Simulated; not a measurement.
**GaCo: a trial structure relaxed**

Aim: relax GaCo from this start, structure listed in a database for this formula (Pm-3m, No. 221), and see where it ends.

Program: an electronic-structure code. Level of theory: DFT PBE, scalar-relativistic, plane waves, PAW. These are calculated values, not measurements.

## Step 1: The system as given

It takes space group Pm-3m (No. 221, cubic). Conventional cell: a = 2.847 Å, b = 2.847 Å, c = 2.847 Å, α = 90.00°, β = 90.00°, γ = 90.00°. Around Ga (site symmetry m-3m) lie 8 Co at 2.47 Å. Around Co (site symmetry m-3m) lie 8 Ga at 2.47 Å.

As a file:

```xyz
2
Lattice="2.8472 0.0000 0.0000 0.0000 2.8472 0.0000 0.0000 0.0000 2.8472" Properties=species:S:1:pos:R:3 pbc="T T T"
Ga    1.4236    1.4236    1.4236
Co    0.0000    0.0000    0.0000
```

## Step 2: Probe: one point at the start

Input file input.yaml:

```yaml
crystal:
  lattice:
    - [2.84722922, 0.0, 0.0]
    - [0.0, 2.84722922, 0.0]
    - [0.0, 0.0, 2.84722922]
  atoms:
    - { symbol: Ga, position: [0.5, 0.5, 0.5] }
    - { symbol: Co, position: [0.0, 0.0, 0.0], spin: 3.0 }
basis:
  ecutwfc: 420
kpoints:
  mp_grid: { grid: [6, 6, 6] }
hamiltonian:
  xc: pbe
scf:
  occupations: { method: gaussian, width: 0.1 }
  lower_state_search: "off"
output:
  forces: true
  stress: true
  eigenvalues: true
  populations: true
magnetization:
  spin_polarized: true
```

Launch:

```
dft run input.yaml --threads 1 --pin off --max-ram 2560MiB --backend cpu --events-out ev --progress --plain --runs-dir out
```

The program printed, cut to the lines that bear on the results:

```text
[...]
SCF converged after 14 iterations
Magnetization: 0.2373 μB (15.1186 up, 14.8814 down)
Absolute magnetization: 0.3232 μB (∫|ρ↑−ρ↓|, with the PAW one-centre terms)
Spin contamination: 0.0051 ħ² per cell (⟨S²⟩ above its minimum at these occupations)
Per-site moments (μB) at R_I (Å): [(-0.012877180892365012, 1.017131294403408), (0.2785574124528097, 1.017131294403408)]
Free energy (F): -8909.676432 eV
[...]
E sigma→0 (E₀):  -8909.673083 eV
Entropy (-TS):   -0.006699 eV (-3.349 meV/atom)
Fermi energy:    17.497461 eV
[...]
--- Forces (eV/Å), atoms counted from 1 ---
  atom   1  Ga     0.00000000     0.00000000     0.00000000
  atom   2  Co    -0.00000000     0.00000000    -0.00000000
[...]
--- Stress (GPa, compression-positive) ---
        7.172973       0.000000       0.000000
        0.000000       7.172973       0.000000
        0.000000       0.000000       7.172973
  P = ⅓ Tr σ = 7.1730 GPa (71.730 kbar)
--- Band table (eV; the first three rows and the last of 40) ---
  k-point 0 ↑: bands = ["-77.3171", "-40.6213", "-40.6213", "-40.6213", "2.3720", "2.3720", "2.7530", "2.7530", "2.7530", "5.2200", "14.7117", "14.7117", "16.7261", "16.7261", "16.7261", "22.8872", "22.8872", "22.8872", "28.7263", "28.7263", "30.6089"]
[...]
--- Löwdin populations: 2 sites ---
  site symbol       q [e]    m [muB]
     0     Ga     13.3856    -0.0289
     1     Co     16.4882     0.2751
  spilling = 0.004205 (of n_electrons = 30.000000)
```

It took 2.8 s on 1 thread of Arm Neoverse V1, shared host; peak memory 0.28 GiB.

Per atom:

| atom | moment in the atom's sphere (μB) | Löwdin electrons |
| --- | --- | --- |
| Ga1 | -0.01 | 13.39 |
| Co2 | 0.28 | 16.49 |

From the probe: pressure 7.2 GPa, largest force 0.00 eV/Å, gap on this mesh none (metal). Stress or forces are large, so a loose relaxation on a coarse mesh comes first.

## Step 3: Rough relaxation on the coarse mesh

Edit input.yaml of step 2 so:

```diff
@@ -7,3 +7,3 @@
     - { symbol: Ga, position: [0.5, 0.5, 0.5] }
-    - { symbol: Co, position: [0.0, 0.0, 0.0], spin: 3.0 }
+    - { symbol: Co, position: [0.0, 0.0, 0.0], spin: 0.31 }
 basis:
@@ -24 +24,6 @@
   spin_polarized: true
+relax:
+  adjacent_minimum: "off"
+  f_tol: 0.04
+  max_steps: 70
+  cell: { stress_tol: 0.4 }
```

Launch:

```
dft run input.yaml --threads 1 --pin off --max-ram 2560MiB --backend cpu --events-out ev --progress --plain --runs-dir out
```

The program printed:

```text
Warning: RAYON_NUM_THREADS=1 ignored (pool sized by the plan → 1); use --threads N
Engine: dft, aarch64-unknown-linux-gnu
Pseudopotentials: kind: paw
Pseudopotential: Ga, paw, valence charge 13, recommended cutoff 420 eV (normal), Ga.paw
Pseudopotential: Co, paw, valence charge 17, recommended cutoff 420 eV (normal), Co.paw
Functional definition: PBE
  parameter kappa = 0.804
  parameter beta = 0.06672455060314922
  exchange = pbe_x(kappa = kappa, mu = beta*pi^2/3)
  correlation = pbe_c(beta = beta)
Crystal: 2 atoms, lattice volume = 23.082 Å³
Basis set: ecut = 420 eV, 461 PW (Γ), exchange–correlation on 40×40×40 points (8 copies of the dense FFT grid, shifted against one another)
Bands: 20, of which v1, the nominal top of the filled ones, is band 15 counted from 1 (14 counted from 0)
Symmetry: 48 space group operations
Space group: Pm-3m (ITA 221), of the structure as read, at distance tolerance 2.8e-5 Å
Magnetic group: BNS 221.92 (UNI 1594), of the structure as read, at distance tolerance 2.8e-5 Å
k-points: 20 of 216
Non-local potential: Ga, projectors of the file, l = 0: 2, l = 1: 2, l = 2: 3, l = 3: 1
Non-local potential: Co, projectors of the file, l = 0: 3, l = 1: 2, l = 2: 3, l = 3: 1
PAW form: soft (Blöchl's): semilocal exchange-correlation on the pseudo side does not see the compensation charge
PAW one-centre angular grid: Ga, 590 points (default); XC on 64 Gauss nodes
PAW one-centre angular grid: Co, 590 points (default); XC on 64 Gauss nodes
Initial density: superposition of atomic densities (chi_scale 0.1, normalization cell)
Starting moments: Σ|m| = 0.31 μB on 1 of 2 sites
Initial wavefunctions: pseudopotential atomic-orbital guess
Functional: x = pbe(κ = 0.804, μ = 0.2195149727645171), c = pbe(β = 0.06672455060314922)
SCF iter   1: F=—  HF=-8910.477669 eV  |F-HF|=—  |Δ(HF+E_count)|=         —  Δρ=8.13e-2 (↑6.54e-2 ↓8.13e-2)  dr2=4.86e0  dr2_m=1.75e-2  M=0.175 μB ∫|m|=0.192 μB  β_m=0.30  ethr=3.10e-3  ⟨swp⟩=5.4  Hψ=3362  notcnv=0
preconditioner: auto → none  [metal: Δε(μ)=0.058 eV  Ē_g=14.561 eV  σ=0.100 eV  W_gap=0.30  n_scr=6 (ndim 8)  ℏωp=36.3 eV  f_vac=0.000  D(μ)=1.46/eV (n_scr^D=18)  sad-step TF]
SCF iter   2: F=—  HF=-8909.913427 eV  |F-HF|=—  |Δ(HF+E_count)|=   5.64e-1  Δρ=3.60e-2 (↑3.60e-2 ↓2.69e-2)  dr2=4.69e-1  dr2_m=2.06e-2  M=0.121 μB ∫|m|=0.177 μB  β_m=0.30  ethr=3.10e-3  ⟨swp⟩=3.0  Hψ=1699  notcnv=0  defer=30
SCF iter   3: F=—  HF=-8909.738544 eV  |F-HF|=—  |Δ(HF+E_count)|=   1.75e-1  Δρ=1.82e-2 (↑1.82e-2 ↓1.65e-2)  dr2=1.55e-1  dr2_m=1.30e-2  M=0.113 μB ∫|m|=0.167 μB  β_m=0.30  ethr=1.56e-3  ⟨swp⟩=2.6  Hψ=1361  notcnv=0  defer=28
SCF iter   4: F=—  HF=-8909.669967 eV  |F-HF|=—  |Δ(HF+E_count)|=   6.86e-2  Δρ=8.46e-3 (↑8.46e-3 ↓5.81e-3)  dr2=5.71e-3  dr2_m=6.00e-3  M=0.117 μB ∫|m|=0.167 μB  β_m=0.30  ethr=5.15e-4  ⟨swp⟩=2.6  Hψ=1445  notcnv=0  defer=28
SCF iter   5: F=—  HF=-8909.674625 eV  |F-HF|=—  |Δ(HF+E_count)|=   4.66e-3  Δρ=6.64e-3 (↑6.64e-3 ↓2.70e-3)  dr2=5.52e-3  dr2_m=3.45e-3  M=0.115 μB ∫|m|=0.164 μB  β_m=0.30  ethr=1.90e-5  ⟨swp⟩=2.2  Hψ=1450  notcnv=0  defer=28
SCF iter   6: F=—  HF=-8909.676242 eV  |F-HF|=—  |Δ(HF+E_count)|=   1.62e-3  Δρ=4.02e-3 (↑4.02e-3 ↓2.67e-3)  dr2=6.84e-4  dr2_m=2.27e-3  M=0.112 μB ∫|m|=0.159 μB  β_m=0.30  ethr=1.84e-5  ⟨swp⟩=1.6  Hψ=1092  notcnv=0  defer=28
Mixer restart at iter 6: flushing history
spin-set hold released at iteration 6 (site moments contracting): the magnetisation degrees of freedom join the quasi-Newton model from the next iteration; the mixer history was flushed
SCF iter   7: F=—  HF=-8909.676345 eV  |F-HF|=—  |Δ(HF+E_count)|=   1.03e-4  Δρ=3.46e-3 (↑2.10e-3 ↓3.46e-3)  dr2=2.58e-4  dr2_m=1.59e-3  M=0.109 μB ∫|m|=0.155 μB  β_m=0.56  ethr=2.28e-6  ⟨swp⟩=2.1  Hψ=950  notcnv=0  defer=28
SCF iter   8: F=—  HF=-8909.676873 eV  |F-HF|=—  |Δ(HF+E_count)|=   5.28e-4  Δρ=3.98e-3 (↑3.98e-3 ↓8.13e-4)  dr2=3.35e-3  dr2_m=6.23e-4  M=0.106 μB ∫|m|=0.149 μB  β_m=0.62  ethr=8.61e-7  ⟨swp⟩=2.0  Hψ=1423  notcnv=0  defer=28
SCF iter   9: F=—  HF=-8909.676670 eV  |F-HF|=—  |Δ(HF+E_count)|=   2.03e-4  Δρ=1.67e-3 (↑3.38e-4 ↓1.67e-3)  dr2=5.71e-4  dr2_m=1.25e-4  M=0.097 μB ∫|m|=0.135 μB  β_m=0.67  ethr=8.61e-7  ⟨swp⟩=2.1  Hψ=1457  notcnv=0  defer=27
SCF iter  10: F=—  HF=-8909.676665 eV  |F-HF|=—  |Δ(HF+E_count)|=   4.10e-6  Δρ=9.75e-4 (↑3.24e-4 ↓9.75e-4)  dr2=7.45e-5  dr2_m=8.20e-5  M=0.091 μB ∫|m|=0.126 μB  β_m=0.72  ethr=8.61e-7  ⟨swp⟩=2.0  Hψ=1118  notcnv=0  defer=27
SCF iter  11: F=—  HF=-8909.676733 eV  |F-HF|=—  |Δ(HF+E_count)|=   6.76e-5  Δρ=6.26e-4 (↑6.26e-4 ↓3.05e-4)  dr2=1.97e-5  dr2_m=4.33e-5  M=0.082 μB ∫|m|=0.113 μB  β_m=0.24  ethr=2.48e-7  ⟨swp⟩=2.1  Hψ=1337  notcnv=0  defer=27
SCF iter  12: F=—  HF=-8909.676778 eV  |F-HF|=—  |Δ(HF+E_count)|=   4.50e-5  Δρ=3.13e-4 (↑3.13e-4 ↓2.72e-4)  dr2=3.58e-6  dr2_m=1.66e-5  M=0.074 μB ∫|m|=0.101 μB  β_m=0.47  ethr=6.56e-8  ⟨swp⟩=2.0  Hψ=1140  notcnv=0  defer=27
SCF iter  13: F=—  HF=-8909.676879 eV  |F-HF|=—  |Δ(HF+E_count)|=   1.01e-4  Δρ=1.82e-4 (↑1.65e-4 ↓1.82e-4)  dr2=4.11e-7  dr2_m=6.17e-6  M=0.054 μB ∫|m|=0.073 μB  β_m=0.86  ethr=1.19e-8  ⟨swp⟩=3.0  Hψ=1489  notcnv=0  defer=27
SCF iter  14: F=—  HF=-8909.676939 eV  |F-HF|=—  |Δ(HF+E_count)|=   6.04e-5  Δρ=1.13e-4 (↑1.13e-4 ↓1.13e-4)  dr2=1.74e-8  dr2_m=2.68e-6  M=0.027 μB ∫|m|=0.036 μB  β_m=0.93  ethr=3.33e-10  ⟨swp⟩=6.6  Hψ=5044  notcnv=0
SCF iter  15: F=—  HF=-8909.676952 eV  |F-HF|=—  |Δ(HF+E_count)|=   1.24e-5  Δρ=5.37e-5 (↑5.37e-5 ↓4.80e-5)  dr2=1.91e-8  dr2_m=5.34e-7  M=0.013 μB ∫|m|=0.017 μB  β_m=0.96  ethr=5.80e-11  ⟨swp⟩=7.5  Hψ=4232  notcnv=0
iter 16 did not close the SCF: its close was put off for a magnetic moment that had not settled (scf_convergence_deferred on its scf_iter line)
SCF iter  16: F=-8909.676955 eV  HF=-8909.676955 eV  |F-HF|=1.92e-8  |Δ(HF+E_count)|=   3.58e-6  Δρ=1.08e-5 (↑2.69e-6 ↓1.08e-5)  dr2=2.11e-8  dr2_m=4.60e-9  M=-0.001 μB ∫|m|=0.001 μB  β_m=0.98  ethr=5.80e-11  ⟨swp⟩=7.5  Hψ=4193  notcnv=0
iter 17 did not close the SCF: its close was put off for a magnetic moment that had not settled (scf_convergence_deferred on its scf_iter line)
SCF iter  17: F=-8909.676955 eV  HF=-8909.676955 eV  |F-HF|=2.76e-9  |Δ(HF+E_count)|=   1.40e-8  Δρ=4.54e-6 (↑4.54e-6 ↓6.97e-7)  dr2=2.95e-9  dr2_m=1.17e-9  M=-0.001 μB ∫|m|=0.001 μB  β_m=0.90  ethr=5.80e-11  ⟨swp⟩=2.0  Hψ=2758  notcnv=0
iter 18 did not close the SCF: its close was put off for a magnetic moment that had not settled (scf_convergence_deferred on its scf_iter line)
SCF iter  18: F=-8909.676955 eV  HF=-8909.676955 eV  |F-HF|=3.27e-11  |Δ(HF+E_count)|=   5.26e-9  Δρ=1.15e-6 (↑1.04e-6 ↓1.15e-6)  dr2=2.19e-11  dr2_m=2.36e-10  M=-0.000 μB ∫|m|=0.000 μB  β_m=0.77  ethr=9.85e-12  ⟨swp⟩=1.5  Hψ=2429  notcnv=0
SCF iter  19: F=-8909.676955 eV  HF=-8909.676955 eV  |F-HF|=0.00e0  |Δ(HF+E_count)|=   1.42e-9  Δρ=2.75e-7 (↑2.75e-7 ↓1.38e-7)  dr2=5.45e-12  dr2_m=7.45e-12  M=-0.000 μB ∫|m|=0.000 μB  ethr=1.00e-12  ⟨swp⟩=1.1  Hψ=2489  notcnv=0
WARN: the starting moments were not kept: the SCF closed with an absolute magnetisation of 6.0e-5 μB, where they sum to 0.31 μB in size (1 site). That is at most 0.1 of that sum. Measured as dr2_m measures the in/out step, that magnetisation stands 7.7e-9 eV from none, at or under the dr2_threshold of 1.0e-7 eV: it is no larger than a step whose dr2_m would equal this threshold. The system may hold no moment; this SCF shows only that its start led to no more than that. To try another start: raise the starting moments (crystal.atoms[].spin, magnetization.per_species, magnetization.initial_magnetization, or on a non-collinear deck that types none of these the spinor_matrix: blocks that start its atoms; where the total moment is fixed, keep their sum and leave initial_magnetization as it is; typed ones take the place of any that the run laid by itself, positive ones on a crystal's lanthanoids without a Hubbard term where scf.initial_density.shell_occupations: [] is typed) or, if the notice of its spin-set hold's release reads "site moments contracting" or "site moments show no strong build", lengthen the hold (scf.mixing.spin_hold: { on: { confirm: 4 } }). Each may lead to a state that holds a moment. A second SCF, from the converged charge density, with the starting moments and any scf.initial_density.shell_occupations laid on it anew, would have followed, and was not run: the deck does not ask for one (magnetization.retry_lost_moments is false, the default). To let it run, set magnetization.retry_lost_moments: true and run the deck again, where that key's refused combinations let it; where memory then withholds it, that run's warning says so.
SCF 1 converged in 19 iterations: F = -8909.676955 eV  dr2 = 5.45e-12
relax step   1: F+E_penalty+E_count = -8909.67695532 eV  Δ(F+E_penalty+E_count) = +0.000e0 eV  max|allowed force component| = 2.695e-30 eV/Å  Δτ_max = 0.0000 Å  P = +6.774 GPa  Ω = 23.082 Å³  (19 SCF iters, dr2 threshold 1.00e-7 eV, accepted)
[... 27 lines left out ...]
relax step   2: F+E_penalty+E_count = -8909.69094248 eV  Δ(F+E_penalty+E_count) = -1.399e-2 eV  max|allowed force component| = 4.076e-30 eV/Å  Δτ_max = 0.0000 Å  P = +2.484 GPa  Ω = 23.584 Å³  energy of the carried Pulay correction = -4.067e-4 eV  (13 SCF iters, dr2 threshold 2.00e-7 eV, accepted)
[... 20 lines left out ...]
relax step   3: F+E_penalty+E_count = -8909.69314760 eV  Δ(F+E_penalty+E_count) = -2.205e-3 eV  max|allowed force component| = 2.630e-31 eV/Å  Δτ_max = 0.0000 Å  P = +0.144 GPa  Ω = 23.886 Å³  energy of the carried Pulay correction = -6.461e-4 eV  (11 SCF iters, dr2 threshold 2.00e-7 eV, accepted)
[... 10 lines left out ...]
relax step   4: F+E_penalty+E_count = -8909.69379994 eV  Δ(F+E_penalty+E_count) = -6.523e-4 eV  max|allowed force component| = 1.578e-30 eV/Å  Δτ_max = 0.0000 Å  P = +0.168 GPa  Ω = 23.886 Å³  stress off target by 1.68e-1 GPa  SCF on the basis re-selected at this cell (its energy is not comparable with the rows above)  (5 SCF iters)
basis re-selected at this cell: Δ(F+E_penalty+E_count) = -6.523e-4 eV, ΔP = +0.023 GPa vs the last step (what re-selecting the basis moved, of the pressure what is left beyond the Pulay correction that the steps carried, after the strain that the cell walked since its last selection, with what the two solves' SCF thresholds leave and, on support functions, any second-order correction that the steps lacked; it is no measure of the basis error at this ecutwfc). This SCF's stress stands 1.68e-1 GPa from its target on what of the cell is left free (relax.cell.stress_tol is 4.00e-1 GPa) and its largest allowed force component is 1.58e-30 eV/Å (relax.f_tol is 4.00e-2 eV/Å): within both
SCF converged after 5 iterations
Magnetization: -0.0000 μB (15.0000 up, 15.0000 down)
Absolute magnetization: 0.0000 μB (∫|ρ↑−ρ↓|, with the PAW one-centre terms)
Spin contamination: 0.0000 ħ² per cell (⟨S²⟩ above its minimum at these occupations)
Per-site moments (μB) at R_I (Å): [(1.1917230313573759e-6, 1.0288059016825353), (-2.9966250540297893e-5, 1.0288059016825353)]
Free energy (F): -8909.693800 eV
Harris-Foulkes:  -8909.693800 eV  (|F-HF|=4.06e-10)
Internal energy: -8909.688357 eV  (E = F + TS)
E sigma→0 (E₀):  -8909.691078 eV
Entropy (-TS):   -0.005443 eV (-2.722 meV/atom)
Fermi energy:    16.868100 eV
--- Per-component energies (eV) ---
  E_band       = -217.498589
  E_kinetic    = 573.308794
  E_local      = -4487.541370  (includes V_loc(G=0)·N_el)
  E_nonlocal   = 884.626241
  E_hartree    = 1992.154150
  E_xc         = -228.910015
  E_vxc        = -264.452323  (∫ρ·V_xc dr)
  E_paw        = -3508.453343  (= ΣΔE_a)
  E_vpaw       = -907.749144  (= ΣTr[D̂ρ^β])
  E_aug_tail   = -0.000027  (compensation charges beyond the density's cutoff)
  E_ewald      = -4134.872787
  E_smearing   = -0.005443  (= −TS)
  E_closure    = -0.000000  (closes the sum)
  Σ components = -8909.693800   (vs F -8909.693800, Δ=0.00e0)
--- Forces (eV/Å), atoms counted from 1 ---
  atom   1  Ga     0.00000000     0.00000000     0.00000000
  atom   2  Co    -0.00000000     0.00000000     0.00000000
  max |Σ_I F_I| component: 5.13e-30 eV/Å
--- Stress (GPa, compression-positive) ---
        0.167645       0.000000      -0.000000
        0.000000       0.167645      -0.000000
       -0.000000      -0.000000       0.167645
  P = ⅓ Tr σ = 0.1676 GPa (1.676 kbar)
--- Band table (eV; the first three rows and the last of 40) ---
  k-point 0 ↑: bands = ["-77.8013", "-41.1094", "-41.1094", "-41.1094", "1.7185", "1.7185", "2.0648", "2.0648", "2.0648", "4.7793", "14.3189", "14.3189", "16.1380", "16.1380", "16.1380", "22.0381", "22.0381", "22.0381", "27.8376", "27.8376"]
  k-point 1 ↑: bands = ["-77.8006", "-41.1190", "-41.1087", "-41.1087", "1.7322", "1.7856", "2.0400", "2.0400", "2.0705", "5.3045", "14.1423", "14.3739", "15.8291", "15.8291", "16.1396", "19.3256", "22.9221", "22.9221", "27.9294", "28.7882"]
  k-point 2 ↑: bands = ["-77.7993", "-41.1381", "-41.1072", "-41.1072", "1.7596", "1.9114", "1.9910", "1.9910", "2.0819", "6.8635", "12.4880", "14.4881", "15.3315", "15.3315", "16.1428", "17.2097", "25.1321", "25.1321", "28.1830", "29.5167"]
  k-point 19 ↓: bands = ["-77.7935", "-41.1400", "-41.1400", "-41.1400", "1.8044", "1.8044", "1.8044", "2.2286", "2.2286", "12.7751", "12.7751", "12.7751", "16.6692", "16.6692", "17.5083", "20.6748", "20.6748", "20.6748", "21.6490", "21.6490"]
--- Relaxed structure (3 steps of the walk, 3 accepted, 1 SCFs on fresh bases) ---
  F+E_penalty+E_count = -8909.69379994 eV   max|allowed force component| = 1.578e-30 eV/Å   (the final SCF, on the basis selected at the relaxed cell)
  cell:  # Å, volume = 23.8856 Å³
    - [2.8799096449953328, -1.7654357823549661e-34, -4.49383653690355e-34]
    - [-1.1234591342258874e-34, 2.8799096449953328, 1.6049416203226965e-35]
    - [-4.49383653690355e-34, 1.6049416203226965e-35, 2.8799096449953328]
  atoms:
    - { symbol: Ga, position: [0.5, 0.5, 0.5] }
    - { symbol: Co, position: [-3.8753373146831456e-36, 2.6422754418287838e-36, 0.0] }
--- Löwdin populations: 2 sites ---
  site symbol       q [e]    m [muB]
     0     Ga     13.3898     0.0000
     1     Co     16.4838    -0.0000
  spilling = 0.004211 (of n_electrons = 30.000000)
```

Wall time 9.6 s (1 thread of Arm Neoverse V1, shared host); peak memory 0.29 GiB.

Step by step:

```
step  energy from step 1 (eV/cell)  largest force component (eV/Å)  pressure (GPa)  volume (Å³)
   1                        0.0000                          0.0000            6.77        23.08
   2                       -0.0140                          0.0000            2.48        23.58
   3                       -0.0162                          0.0000            0.14        23.89
   4                       -0.0168                          0.0000            0.17        23.89
```

Step 1 is the start. Step 4 repeats the geometry before it on a plane-wave basis chosen anew for that cell, so its energy need not be comparable with the rows above.

|  | before | after | change |
| --- | --- | --- | --- |
| a (Å) | 2.847 | 2.880 | +1.1 % |
| b (Å) | 2.847 | 2.880 | +1.1 % |
| c (Å) | 2.847 | 2.880 | +1.1 % |
| volume (Å³/atom) | 11.54 | 11.94 | +3.5 % |
| shortest distance (Å) | 2.466 | 2.494 | +1.1 % |
| space group (0.01 Å) | Pm-3m | Pm-3m | same |

Forces and stress were held to the start's 48 operations: a distortion of lower symmetry was not tested.

Per atom:

| atom | Löwdin electrons |
| --- | --- |
| Ga1 | 13.39 |
| Co2 | 16.48 |

[end of part 1 of 2]
